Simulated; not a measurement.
**B2W: structure and electronic properties**

Aim: for B2W, relax cell and atoms.

Computed with an electronic-structure code (DFT r2SCAN, scalar-relativistic, plane waves, PAW, unless a step's input says otherwise).

**1. Starting point**

The structure is hexagonal, space group P6_3/mmc (No. 194). Conventional cell: a = 2.983 Å, b = 2.983 Å, c = 13.879 Å, α = 90.00°, β = 90.00°, γ = 120.00°. B (site symmetry 3m) is surrounded by 3 B at 1.85 Å and 4 W at 2.25 to 2.33 Å. B (site symmetry -6m2) has 3 B at 1.72 Å and 6 W at 2.32 Å as nearest neighbours. W (site symmetry 3m) has 10 B at 2.25 to 2.33 Å as nearest neighbours.

Structure file:

```xyz
12
Lattice="2.9831 0.0000 0.0000 -1.4915 2.5834 0.0000 0.0000 0.0000 13.8790" Properties=species:S:1:pos:R:3 pbc="T T T"
B     0.0000    1.7223   13.5417
B     1.4916    0.8611    6.6022
B     0.0000    1.7223    7.2768
B     1.4916    0.8611    0.3373
B     0.0000    1.7223   10.4093
B     1.4916    0.8611    3.4697
B     0.0000    0.0000    3.4697
B     0.0000    0.0000   10.4093
W     0.0000    1.7223    1.9096
W     1.4916    0.8611    8.8491
W     0.0000    1.7223    5.0299
W     1.4916    0.8611   11.9694
```

The structure comes from the Crystallography Open Database.

**2. Probe: one point at the start**

Contents of input.yaml:

```yaml
crystal:
  lattice:
    - [2.9831, 0.0, 0.0]
    - [-1.49155, 2.583440382, 0.0]
    - [0.0, 0.0, 13.879]
  atoms:
    - { symbol: B, position: [0.3333333333, 0.6666666667, 0.9757] }
    - { symbol: B, position: [0.6666666667, 0.3333333333, 0.4757] }
    - { symbol: B, position: [0.3333333333, 0.6666666667, 0.5243] }
    - { symbol: B, position: [0.6666666667, 0.3333333333, 0.0243] }
    - { symbol: B, position: [0.3333333333, 0.6666666667, 0.75] }
    - { symbol: B, position: [0.6666666667, 0.3333333333, 0.25] }
    - { symbol: B, position: [0.0, 0.0, 0.25] }
    - { symbol: B, position: [0.0, 0.0, 0.75] }
    - { symbol: W, position: [0.3333333333, 0.6666666667, 0.13759] }
    - { symbol: W, position: [0.6666666667, 0.3333333333, 0.63759] }
    - { symbol: W, position: [0.3333333333, 0.6666666667, 0.36241] }
    - { symbol: W, position: [0.6666666667, 0.3333333333, 0.86241] }
basis:
  ecutwfc: 500
kpoints:
  mp_grid: { grid: [9, 9, 2] }
hamiltonian:
  xc: r2scan
scf:
  occupations: { method: gaussian, width: 0.1 }
output:
  forces: true
  stress: true
  eigenvalues: true
```

Started as:

```bash
$ dft run input.yaml --threads 4 --pin off --max-ram 10240MiB --backend cpu --events-out ev --progress --plain --runs-dir out
```

The log of the run (excerpt; [...] marks lines left out):

```text
Warning: RAYON_NUM_THREADS=4 ignored (pool sized by the plan → 4); use --threads N
[...]
Pseudopotentials: kind: paw
Pseudopotential: B, paw, valence charge 3, recommended cutoff 500 eV (meta_gga), B.paw
Pseudopotential: W, paw, valence charge 14, recommended cutoff 500 eV (meta_gga), W.paw
Functional definition: r2SCAN
[...]
Crystal: 12 atoms, lattice volume = 106.961 Å³
Basis set: ecut = 500 eV, 2751 PW (Γ), exchange–correlation on 96×96×432 points (64 copies of the dense FFT grid, shifted against one another)
Bands: 52, of which v1, the nominal top of the filled ones, is band 40 counted from 1 (39 counted from 0)
Symmetry: 24 space group operations
[...]
Entropy (-TS):   -0.009419 eV (-0.785 meV/atom)
Fermi energy:    19.708156 eV
[...]
--- Forces (eV/Å), atoms counted from 1 ---
  atom   1  B      0.00000000    -0.00000000     0.35374266
  atom   2  B     -0.00000000     0.00000000     0.35374266
  atom   3  B      0.00000000    -0.00000000    -0.35374266
  atom   4  B     -0.00000000     0.00000000    -0.35374266
  atom   5  B      0.00000000     0.00000000     0.00000000
  atom   6  B      0.00000000    -0.00000000     0.00000000
  atom   7  B     -0.00000000     0.00000000     0.00000000
  atom   8  B      0.00000000    -0.00000000     0.00000000
[...]
--- Stress (GPa, compression-positive) ---
        9.925414      -0.000000       0.000000
        0.000000       9.925414       0.000000
        0.000000       0.000000       5.644304
  P = ⅓ Tr σ = 8.4984 GPa (84.984 kbar)
--- Band table (eV; the first three rows and the last of 24) ---
[...]
```

Run time: 9.1 s. Hardware: 4 threads of Intel Xeon at 2.50GHz (Skylake/Cascade Lake), shared host; peak memory 0.78 GiB.

From the probe: pressure 8.5 GPa, largest force 0.97 eV/Å, gap on this mesh none (metal). With stress or forces this large, a rough relaxation on a coarse mesh goes ahead of the careful one.

(Continued in part 2 of 3.)
